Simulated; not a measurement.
# C₁₂H₁₂O₂Zr: one molecule under many settings

How do the results and run time of C₁₂H₁₂O₂Zr respond when the settings are drawn wide?

Program: an electronic-structure code, Gaussian basis. Level of theory: the settings change from run to run. These are calculated values, not measurements.

### 1 The relaxed structure

The structure was relaxed beforehand with PBE0-D4 in a triple-zeta def2 set. Zr takes a core potential in def2 sets; no spin-orbit term is included.

SMILES `[OH][Zr]([OH])([c]1ccccc1)[c]1ccccc1`, 27 atoms, charge 0, spin multiplicity 1.

Atoms are counted from 1 here; the program's logs count them from 0.

Bond lengths: O1–Zr2 1.921 Å, O1–H16 0.953 Å, Zr2–O3 1.921 Å, Zr2–C4 2.224 Å, Zr2–C10 2.223 Å, O3–H17 0.953 Å, C4–C5 1.401 Å, C4–C9 1.401 Å, C5–C6 1.388 Å, C5–H18 1.087 Å, C6–C7 1.388 Å, C6–H19 1.085 Å, C7–C8 1.387 Å, C7–H20 1.085 Å, C8–C9 1.388 Å, C8–H21 1.085 Å, C9–H22 1.089 Å, C10–C11 1.401 Å and more. Angles: Zr2–O1–H16 161.7°, O1–Zr2–O3 118.9°, O1–Zr2–C4 108.4°, O1–Zr2–C10 107.0°, O3–Zr2–C4 107.0°, O3–Zr2–C10 108.4°, C4–Zr2–C10 106.5°, Zr2–O3–H17 161.1°, Zr2–C4–C5 124.4°, Zr2–C4–C9 118.4°, C5–C4–C9 117.1°, C4–C5–C6 121.6°, C4–C5–H18 119.8°, C6–C5–H18 118.6°, C5–C6–C7 119.9°, C5–C6–H19 120.2°, C7–C6–H19 119.9°, C6–C7–C8 119.9° and more.

### 2 wB97X-V/def2-TZVPD

This run has a point charge of -1.00 e beside it, relativity set to none, high accuracy.

File in.yaml:

```yaml
crystal:
  periodic: [false, false, false]
  atoms:
    - {symbol: O, position_ang: [-0.708499, -2.362083, 2.047387]}
    - {symbol: Zr, position_ang: [-0.689999, -1.603901, 0.282371]}
    - {symbol: O, position_ang: [-1.433594, -2.615774, -1.171976]}
    - {symbol: C, position_ang: [-1.770417, 0.338590, 0.340681]}
    - {symbol: C, position_ang: [-2.708440, 0.751001, -0.614093]}
    - {symbol: C, position_ang: [-3.288539, 2.010631, -0.566382]}
    - {symbol: C, position_ang: [-2.940355, 2.894896, 0.444906]}
    - {symbol: C, position_ang: [-2.013726, 2.515974, 1.405341]}
    - {symbol: C, position_ang: [-1.441289, 1.253052, 1.349557]}
    - {symbol: C, position_ang: [1.428841, -1.133838, -0.200597]}
    - {symbol: C, position_ang: [1.721256, -0.606938, -1.465207]}
    - {symbol: C, position_ang: [3.005783, -0.213524, -1.813061]}
    - {symbol: C, position_ang: [4.037809, -0.343014, -0.895046]}
    - {symbol: C, position_ang: [3.780328, -0.863302, 0.365444]}
    - {symbol: C, position_ang: [2.491799, -1.251503, 0.703713]}
    - {symbol: H, position_ang: [-0.930304, -2.911413, 2.793574]}
    - {symbol: H, position_ang: [-1.762429, -3.348242, -1.685025]}
    - {symbol: H, position_ang: [-2.996334, 0.075879, -1.415774]}
    - {symbol: H, position_ang: [-4.012826, 2.305905, -1.318277]}
    - {symbol: H, position_ang: [-3.391764, 3.880197, 0.484556]}
    - {symbol: H, position_ang: [-1.739394, 3.205160, 2.196894]}
    - {symbol: H, position_ang: [-0.718510, 0.983089, 2.117417]}
    - {symbol: H, position_ang: [0.932033, -0.494938, -2.206463]}
    - {symbol: H, position_ang: [3.203970, 0.193021, -2.799071]}
    - {symbol: H, position_ang: [5.043808, -0.038395, -1.162141]}
    - {symbol: H, position_ang: [4.586530, -0.964815, 1.084364]}
    - {symbol: H, position_ang: [2.314262, -1.655714, 1.696918]}
basis:
  gaussian: {orbitals: def2-TZVPD, point_charges: [{charge: -1.00, position_ang: [9.791, 0.821, -0.779]}]}
hamiltonian: {xc: {name: wB97X-V}, pseudopotentials: {relativity: none}}
accuracy: high
```

Command:

```
$ dft run in.yaml --threads 10 --pin off --events-out ev --progress --plain --max-ram 110592MiB --backend cuda --devices 0, --max-vram 75GiB
```

Standard output:

```text
Functional definition: wB97X-V
  name "wB97X-V"
  cite "Mardirossian & Head-Gordon, Phys. Chem. Chem. Phys. 16, 9904 (2014) doi:10.1039/C3CP54374A"
  cite "Becke, J. Chem. Phys. 107, 8554 (1997) doi:10.1063/1.475007"
  cite "Vydrov & Van Voorhis, J. Chem. Phys. 133, 244103 (2010) doi:10.1063/1.3521275"
  parameter omega = 0.3/bohr
  parameter cx = 0.167
  parameter cx1 = 0.603
  parameter cx2 = 1.194
  parameter css0 = 0.556
  parameter css1 = -0.257
  parameter cos0 = 1.219
  parameter cos1 = -1.850
  parameter b = 6.0
  parameter c = 0.01
  exchange = spin_sum(e_x_unif_sr(omega)*poly(b97_u_x, 1 - cx, cx1, cx2)) + cx*exact_x_sr(omega) + exact_x_lr(omega)
  correlation = spin_sum(e_c_pw_same_spin*poly(b97_u_same, css0, css1))
      + integral(e_c_pw_opposite_spin*poly(b97_u_opposite, cos0, cos1)) + vv10(b, c)
11109 factors; integrals over basis functions are off by at most 6.2e-8 eV
1351 factors; integrals over basis functions are off by at most 7.9e-9 eV
mean field evaluation 1: about -17998.4116 eV, gradient 9.9e1 eV
mean field evaluation 2: about -17993.8965 eV, gradient 1.2e2 eV
mean field evaluation 4: about -18017.7020 eV, gradient 4.9e0 eV
mean field evaluation 8: about -18018.0923 eV, gradient 2.8e-1 eV
mean field evaluation 16: about -18018.0926 eV, gradient 4.2e-4 eV
mean field evaluation 32: about -18018.0926 eV, gradient 2.4e-8 eV
mean field -18018.09259800 eV, -662.1526898748 hartree, gradient 2.4e-8 eV, S^2 0.000000; 0 other end points of the search recorded, 0 dependent functions left out
reference -18018.09259756 eV, -662.1526898586 hartree; 56, 56 occupied and 616, 616 virtual orbitals, 11109 factors
Total energy: -18018.09259756 eV, -662.1526898586 hartree
```

It took 17 s on 1 × H100 with 10 threads of AMD EPYC 7R13, shared host; peak host memory 3.3 GiB.

### 3 wB97M-V/x2c-TZVPPall

Options: charge -1, multiplicity 2, restricted open-shell orbitals, atoms shaken by 0.15 Å.

File in.yaml:

```yaml
crystal:
  periodic: [false, false, false]
  atoms:
    - {symbol: O, position_ang: [-0.627422, -2.406100, 1.906755]}
    - {symbol: Zr, position_ang: [-0.737256, -1.730728, 0.233488]}
    - {symbol: O, position_ang: [-1.282648, -3.042035, -1.094201]}
    - {symbol: C, position_ang: [-1.590586, 0.073715, 0.353377]}
    - {symbol: C, position_ang: [-2.565170, 0.862947, -0.819633]}
    - {symbol: C, position_ang: [-3.309528, 1.998691, -0.653003]}
    - {symbol: C, position_ang: [-2.832528, 3.237911, 0.485966]}
    - {symbol: C, position_ang: [-2.057777, 2.412643, 1.215139]}
    - {symbol: C, position_ang: [-1.496970, 1.331119, 1.441957]}
    - {symbol: C, position_ang: [1.620814, -0.849070, -0.209485]}
    - {symbol: C, position_ang: [1.700338, -0.451121, -1.423147]}
    - {symbol: C, position_ang: [2.969446, -0.226056, -1.938065]}
    - {symbol: C, position_ang: [3.937914, -0.146343, -0.768718]}
    - {symbol: C, position_ang: [3.763138, -0.722832, 0.282993]}
    - {symbol: C, position_ang: [2.525162, -1.536826, 0.502061]}
    - {symbol: H, position_ang: [-1.129493, -2.540924, 2.872089]}
    - {symbol: H, position_ang: [-1.784054, -3.454646, -1.870369]}
    - {symbol: H, position_ang: [-3.146410, -0.024967, -1.229987]}
    - {symbol: H, position_ang: [-3.955095, 2.292752, -1.184195]}
    - {symbol: H, position_ang: [-3.599123, 3.920711, 0.382010]}
    - {symbol: H, position_ang: [-1.802111, 3.167163, 2.051298]}
    - {symbol: H, position_ang: [-0.827308, 0.996894, 2.223148]}
    - {symbol: H, position_ang: [0.939030, -0.659365, -2.264051]}
    - {symbol: H, position_ang: [3.238379, -0.066983, -2.899352]}
    - {symbol: H, position_ang: [4.824224, -0.023581, -1.366837]}
    - {symbol: H, position_ang: [4.733073, -1.059342, 1.025792]}
    - {symbol: H, position_ang: [1.978863, -1.553410, 1.765093]}
basis:
  gaussian: {orbitals: x2c-TZVPPall}
total_charge: -1
magnetization: {spin_polarized: false, initial_magnetization: 1}
hamiltonian: {xc: {name: wB97M-V}}
output: {forces: true}
```

Launched as before.

Standard output, shortened:

```text
Functional definition: wB97M-V
  name "wB97M-V"
  cite "Mardirossian & Head-Gordon, J. Chem. Phys. 144, 214110 (2016) doi:10.1063/1.4952647"
  cite "Becke, J. Chem. Phys. 107, 8554 (1997) doi:10.1063/1.475007"
  cite "Vydrov & Van Voorhis, J. Chem. Phys. 133, 244103 (2010) doi:10.1063/1.3521275"
  # Of w^i u^j: cxij and so on, Table III.
[...]
  gx(w, u) = 1 - cx + cx01*u + cx10*w
  gss(w, u) = css00 + css04*u^4 + css10*w + css20*w^2 + css43*w^4*u^3
  gos(w, u) = cos00 + cos10*w + (cos20 + cos21*u)*w^2 + (cos60 + cos61*u)*w^6
[...]
      + integral(e_c_pw_mod_opposite_spin*gos(b97_w_opposite, b97_u_opposite)) + vv10(b, c)
3757 factors; their error is unknown
859 factors; integrals over basis functions are off by at most 9.3e-6 eV
[...]
Atom 17 at    -3.146410    -0.024967    -1.229987 Å, force     0.768962     1.355067    -0.832190 eV/Å
Atom 18 at    -3.955095     2.292752    -1.184195 Å, force    -9.323885     3.310919    -7.748049 eV/Å
Atom 19 at    -3.599123     3.920711     0.382010 Å, force    -0.679945     1.857415     1.182950 eV/Å
Atom 20 at    -1.802111     3.167163     2.051298 Å, force     0.429197    -1.057459     0.274737 eV/Å
Atom 21 at    -0.827308     0.996894     2.223148 Å, force    -0.214195     0.955955     0.459523 eV/Å
Atom 22 at     0.939030    -0.659365    -2.264051 Å, force     0.201538     0.968213     1.629803 eV/Å
Atom 23 at     3.238379    -0.066983    -2.899352 Å, force     0.894061     0.675324    -2.799255 eV/Å
Atom 24 at     4.824224    -0.023581    -1.366837 Å, force     1.499156     0.816556     1.417537 eV/Å
Atom 25 at     4.733073    -1.059342     1.025792 Å, force    -2.440398     1.424586    -1.954463 eV/Å
Atom 26 at     1.978863    -1.553410     1.765093 Å, force     2.517373    -0.859910    -3.496569 eV/Å
Dipole moment:     0.064322    -1.082566    -0.148011 e Å
```

Run time: 12 s. Hardware: 1 × H100 with 10 threads of AMD EPYC 7R13, shared host; peak host memory 2.5 GiB.

Largest force 14.722 eV/Å.

### 4 LC-wPBE/ANO-RCC-VTZP

File in.yaml:

```yaml
crystal:
  periodic: [false, false, false]
  atoms:
    - {symbol: O, position_ang: [-0.708499, -2.362083, 2.047387]}
    - {symbol: Zr, position_ang: [-0.689999, -1.603901, 0.282371]}
    - {symbol: O, position_ang: [-1.433594, -2.615774, -1.171976]}
    - {symbol: C, position_ang: [-1.770417, 0.338590, 0.340681]}
    - {symbol: C, position_ang: [-2.708440, 0.751001, -0.614093]}
    - {symbol: C, position_ang: [-3.288539, 2.010631, -0.566382]}
    - {symbol: C, position_ang: [-2.940355, 2.894896, 0.444906]}
    - {symbol: C, position_ang: [-2.013726, 2.515974, 1.405341]}
    - {symbol: C, position_ang: [-1.441289, 1.253052, 1.349557]}
    - {symbol: C, position_ang: [1.428841, -1.133838, -0.200597]}
    - {symbol: C, position_ang: [1.721256, -0.606938, -1.465207]}
    - {symbol: C, position_ang: [3.005783, -0.213524, -1.813061]}
    - {symbol: C, position_ang: [4.037809, -0.343014, -0.895046]}
    - {symbol: C, position_ang: [3.780328, -0.863302, 0.365444]}
    - {symbol: C, position_ang: [2.491799, -1.251503, 0.703713]}
    - {symbol: H, position_ang: [-0.930304, -2.911413, 2.793574]}
    - {symbol: H, position_ang: [-1.762429, -3.348242, -1.685025]}
    - {symbol: H, position_ang: [-2.996334, 0.075879, -1.415774]}
    - {symbol: H, position_ang: [-4.012826, 2.305905, -1.318277]}
    - {symbol: H, position_ang: [-3.391764, 3.880197, 0.484556]}
    - {symbol: H, position_ang: [-1.739394, 3.205160, 2.196894]}
    - {symbol: H, position_ang: [-0.718510, 0.983089, 2.117417]}
    - {symbol: H, position_ang: [0.932033, -0.494938, -2.206463]}
    - {symbol: H, position_ang: [3.203970, 0.193021, -2.799071]}
    - {symbol: H, position_ang: [5.043808, -0.038395, -1.162141]}
    - {symbol: H, position_ang: [4.586530, -0.964815, 1.084364]}
    - {symbol: H, position_ang: [2.314262, -1.655714, 1.696918]}
basis:
  gaussian: {orbitals: ANO-RCC-VTZP}
hamiltonian: {xc: {name: LC-wPBE}}
output: {forces: true}
```

Same command.

Standard output, shortened:

```text
Functional definition: LC-wPBE
  name "LC-wPBE"
  cite "Vydrov & Scuseria, J. Chem. Phys. 125, 234109 (2006) doi:10.1063/1.2409292"
  cite "Heyd & Scuseria, J. Chem. Phys. 120, 7274 (2004) doi:10.1063/1.1668634"
  cite "Ernzerhof & Perdew, J. Chem. Phys. 109, 3313 (1998) doi:10.1063/1.476928"
  cite "Perdew, Burke & Ernzerhof, Phys. Rev. Lett. 77, 3865 (1996) doi:10.1103/PhysRevLett.77.3865"
  parent pbe
[...]
4177 factors; their error is unknown
1518 factors; integrals over basis functions are off by at most 2.4e-5 eV
[...]
mean field -114645.79233901 eV, -4213.1551587497 hartree, gradient 4.3e-5 eV, S^2 0.000000; 0 other end points of the search recorded, 0 dependent functions left out
[...]
reference -114645.79233904 eV, -4213.1551587507 hartree; 70, 70 occupied and 586, 586 virtual orbitals, 4177 factors
Total energy: -114645.79233904 eV, -4213.1551587507 hartree
Relativity: scalar
[...]
Atom 17 at    -2.996334     0.075879    -1.415774 Å, force     0.010256     0.040223     0.035570 eV/Å
Atom 18 at    -4.012826     2.305905    -1.318277 Å, force     0.039604    -0.017436     0.041363 eV/Å
Atom 19 at    -3.391764     3.880197     0.484556 Å, force     0.023156    -0.048199    -0.002928 eV/Å
Atom 20 at    -1.739394     3.205160     2.196894 Å, force    -0.014249    -0.037818    -0.042779 eV/Å
Atom 21 at    -0.718510     0.983089     2.117417 Å, force    -0.038202     0.020558    -0.034753 eV/Å
Atom 22 at     0.932033    -0.494938    -2.206463 Å, force     0.045277    -0.003709     0.031354 eV/Å
Atom 23 at     3.203970     0.193021    -2.799071 Å, force    -0.011538    -0.021797     0.053129 eV/Å
Atom 24 at     5.043808    -0.038395    -1.162141 Å, force    -0.049962    -0.013822     0.013892 eV/Å
Atom 25 at     4.586530    -0.964815     1.084364 Å, force    -0.044919     0.004610    -0.038946 eV/Å
Atom 26 at     2.314262    -1.655714     1.696918 Å, force     0.017103     0.022714    -0.046624 eV/Å
Dipole moment:    -0.175612    -0.409019     0.074862 e Å
```

Run time: 18 s. Hardware: 1 × H100 with 10 threads of AMD EPYC 7R13, shared host; peak host memory 3.3 GiB.

Largest force 0.249 eV/Å, dipole 2.17 D.

### 5 PBE-QIDH/def2-SVPD

Set apart from the defaults: unrestricted orbitals, atoms shaken by 0.15 Å, finite nuclei, relativity set to scalar.

File in.yaml:

```yaml
crystal:
  periodic: [false, false, false]
  atoms:
    - {symbol: O, position_ang: [-0.751737, -2.313531, 2.113452]}
    - {symbol: Zr, position_ang: [-0.716195, -1.363961, 0.064866]}
    - {symbol: O, position_ang: [-1.549028, -2.506477, -1.162399]}
    - {symbol: C, position_ang: [-1.620216, 0.225550, 0.479560]}
    - {symbol: C, position_ang: [-2.718638, 0.948506, -0.556334]}
    - {symbol: C, position_ang: [-3.288479, 2.172401, -0.501998]}
    - {symbol: C, position_ang: [-3.040792, 2.981355, 0.308433]}
    - {symbol: C, position_ang: [-1.693316, 2.405919, 1.366437]}
    - {symbol: C, position_ang: [-1.489071, 1.394438, 1.242748]}
    - {symbol: C, position_ang: [1.523836, -0.936658, -0.237936]}
    - {symbol: C, position_ang: [1.803045, -0.571696, -1.656557]}
    - {symbol: C, position_ang: [3.012428, -0.294832, -1.799800]}
    - {symbol: C, position_ang: [3.879841, -0.232087, -0.774069]}
    - {symbol: C, position_ang: [3.686135, -0.975223, 0.395138]}
    - {symbol: C, position_ang: [2.445138, -1.261015, 0.906953]}
    - {symbol: H, position_ang: [-0.955295, -3.010826, 2.633489]}
    - {symbol: H, position_ang: [-1.900637, -3.128755, -1.681576]}
    - {symbol: H, position_ang: [-3.132582, 0.082014, -1.706345]}
    - {symbol: H, position_ang: [-4.039813, 2.310141, -1.307736]}
    - {symbol: H, position_ang: [-3.545923, 3.753396, 0.632705]}
    - {symbol: H, position_ang: [-1.537481, 3.178646, 2.012909]}
    - {symbol: H, position_ang: [-0.643940, 0.987339, 1.793232]}
    - {symbol: H, position_ang: [0.730372, -0.505876, -2.362799]}
    - {symbol: H, position_ang: [2.933433, 0.356749, -2.798705]}
    - {symbol: H, position_ang: [5.077884, -0.095137, -1.021775]}
    - {symbol: H, position_ang: [4.648635, -1.095081, 1.151672]}
    - {symbol: H, position_ang: [2.395908, -1.577151, 1.417847]}
basis:
  gaussian: {orbitals: def2-SVPD, nuclear_model: gaussian}
magnetization: {spin_polarized: true, initial_magnetization: 0}
hamiltonian: {xc: {name: PBE-QIDH}, pseudopotentials: {relativity: scalar}}
output: {forces: true}
```

The command is unchanged.

Standard output, shortened:

```text
Functional definition: PBE-QIDH
  name "PBE-QIDH"
  cite "Brémond, Sancho-García, Pérez-Jiménez & Adamo, J. Chem. Phys. 141, 031101 (2014) doi:10.1063/1.4890314"
  cite "Perdew, Burke & Ernzerhof, Phys. Rev. Lett. 77, 3865 (1996) doi:10.1103/PhysRevLett.77.3865"
[...]
4133 factors; integrals over basis functions are off by at most 1.1e-3 eV
[...]
mean field -17927.61980677 eV, -658.8278761218 hartree, gradient 8.6e-6 eV, S^2 0.456727; 6 other end points of the search recorded, 0 dependent functions left out
14 core orbitals not correlated: weight in the atoms' cores, before any rotation towards them, 1.000 or more for the frozen orbitals, at most 0.000 for the correlated occupied ones
reference -17927.61983710 eV, -658.8278772361 hartree; 42, 42 occupied and 360, 360 virtual orbitals, 4133 factors
second order -71.94082674 eV of doubles, -0.00000000 eV of singles
[...]
Atom 17 at    -3.132582     0.082014    -1.706345 Å, force     1.300850     2.974488     3.826294 eV/Å
Atom 18 at    -4.039813     2.310141    -1.307736 Å, force     0.008731     0.117726     0.516738 eV/Å
Atom 19 at    -3.545923     3.753396     0.632705 Å, force    -2.507413     4.731458     1.107460 eV/Å
Atom 20 at    -1.537481     3.178646     2.012909 Å, force     1.271145     1.734633     1.822577 eV/Å
Atom 21 at    -0.643940     0.987339     1.793232 Å, force     0.715791     0.769357     1.866972 eV/Å
Atom 22 at     0.730372    -0.505876    -2.362799 Å, force     3.974763    -0.018193     1.640799 eV/Å
Atom 23 at     2.933433     0.356749    -2.798705 Å, force     2.433258    -1.376671     1.496177 eV/Å
Atom 24 at     5.077884    -0.095137    -1.021775 Å, force    -3.383580     0.274317     0.568969 eV/Å
Atom 25 at     4.648635    -1.095081     1.151672 Å, force    -2.368590     0.160963    -2.185107 eV/Å
Atom 26 at     2.395908    -1.577151     1.417847 Å, force    -9.322412   -45.989503    76.173628 eV/Å
Dipole moment:    -0.685155     0.563114    -0.524063 e Å
```

Wall time 18 s (1 × H100 with 10 threads of AMD EPYC 7R13, shared host); peak host memory 5.5 GiB.

Largest force 95.220 eV/Å, dipole 4.95 D, ⟨S²⟩ 0.457. The spin excess of 0.46 shows a contaminated determinant.

### 6 B3LYP/def2-TZVPP

File in.yaml:

```yaml
crystal:
  periodic: [false, false, false]
  atoms:
    - {symbol: O, position_ang: [-0.708499, -2.362083, 2.047387]}
    - {symbol: Zr, position_ang: [-0.689999, -1.603901, 0.282371]}
    - {symbol: O, position_ang: [-1.433594, -2.615774, -1.171976]}
    - {symbol: C, position_ang: [-1.770417, 0.338590, 0.340681]}
    - {symbol: C, position_ang: [-2.708440, 0.751001, -0.614093]}
    - {symbol: C, position_ang: [-3.288539, 2.010631, -0.566382]}
    - {symbol: C, position_ang: [-2.940355, 2.894896, 0.444906]}
    - {symbol: C, position_ang: [-2.013726, 2.515974, 1.405341]}
    - {symbol: C, position_ang: [-1.441289, 1.253052, 1.349557]}
    - {symbol: C, position_ang: [1.428841, -1.133838, -0.200597]}
    - {symbol: C, position_ang: [1.721256, -0.606938, -1.465207]}
    - {symbol: C, position_ang: [3.005783, -0.213524, -1.813061]}
    - {symbol: C, position_ang: [4.037809, -0.343014, -0.895046]}
    - {symbol: C, position_ang: [3.780328, -0.863302, 0.365444]}
    - {symbol: C, position_ang: [2.491799, -1.251503, 0.703713]}
    - {symbol: H, position_ang: [-0.930304, -2.911413, 2.793574]}
    - {symbol: H, position_ang: [-1.762429, -3.348242, -1.685025]}
    - {symbol: H, position_ang: [-2.996334, 0.075879, -1.415774]}
    - {symbol: H, position_ang: [-4.012826, 2.305905, -1.318277]}
    - {symbol: H, position_ang: [-3.391764, 3.880197, 0.484556]}
    - {symbol: H, position_ang: [-1.739394, 3.205160, 2.196894]}
    - {symbol: H, position_ang: [-0.718510, 0.983089, 2.117417]}
    - {symbol: H, position_ang: [0.932033, -0.494938, -2.206463]}
    - {symbol: H, position_ang: [3.203970, 0.193021, -2.799071]}
    - {symbol: H, position_ang: [5.043808, -0.038395, -1.162141]}
    - {symbol: H, position_ang: [4.586530, -0.964815, 1.084364]}
    - {symbol: H, position_ang: [2.314262, -1.655714, 1.696918]}
basis:
  gaussian: {orbitals: def2-TZVPP}
hamiltonian: {xc: {name: B3LYP}}
output: {forces: true}
```

Launched as before.

Standard output, shortened:

```text
Functional definition: B3LYP
  name "B3LYP"
  cite "Stephens, Devlin, Chabalowski & Frisch, J. Phys. Chem. 98, 11623 (1994) doi:10.1021/j100096a001"
  cite "Becke, Phys. Rev. A 38, 3098 (1988) doi:10.1103/PhysRevA.38.3098"
  cite "Lee, Yang & Parr, Phys. Rev. B 37, 785 (1988) doi:10.1103/PhysRevB.37.785"
  cite "Vosko, Wilk & Nusair, Can. J. Phys. 58, 1200 (1980) doi:10.1139/p80-159"
[...]
3516 factors; their error is unknown
[...]
mean field -18024.90147125 eV, -662.4029113514 hartree, gradient 5.5e-5 eV, S^2 0.000000; 0 other end points of the search recorded, 0 dependent functions left out
[...]
reference -18024.90195345 eV, -662.4029290719 hartree; 56, 56 occupied and 602, 602 virtual orbitals, 3516 factors
Total energy: -18024.90195345 eV, -662.4029290719 hartree
Atom 0 at    -0.708499    -2.362083     2.047387 Å, force     0.006669    -0.110894     0.284084 eV/Å
[...]
Atom 17 at    -2.996334     0.075879    -1.415774 Å, force     0.011166     0.053357     0.049513 eV/Å
Atom 18 at    -4.012826     2.305905    -1.318277 Å, force     0.040394    -0.015741     0.042231 eV/Å
Atom 19 at    -3.391764     3.880197     0.484556 Å, force     0.025988    -0.057084    -0.002242 eV/Å
Atom 20 at    -1.739394     3.205160     2.196894 Å, force    -0.015737    -0.037092    -0.043925 eV/Å
Atom 21 at    -0.718510     0.983089     2.117417 Å, force    -0.052505     0.029388    -0.044988 eV/Å
Atom 22 at     0.932033    -0.494938    -2.206463 Å, force     0.062800    -0.005148     0.040336 eV/Å
Atom 23 at     3.203970     0.193021    -2.799071 Å, force    -0.009848    -0.022051     0.054195 eV/Å
Atom 24 at     5.043808    -0.038395    -1.162141 Å, force    -0.058290    -0.017763     0.015463 eV/Å
Atom 25 at     4.586530    -0.964815     1.084364 Å, force    -0.044384     0.006006    -0.040363 eV/Å
Atom 26 at     2.314262    -1.655714     1.696918 Å, force     0.023999     0.027738    -0.063735 eV/Å
Dipole moment:    -0.164258    -0.382605     0.070089 e Å
```

Wall time 3.2 s (1 × H100 with 10 threads of AMD EPYC 7R13, shared host).

Largest force 0.305 eV/Å, dipole 2.03 D.

(Continued in part 2 of 2.)
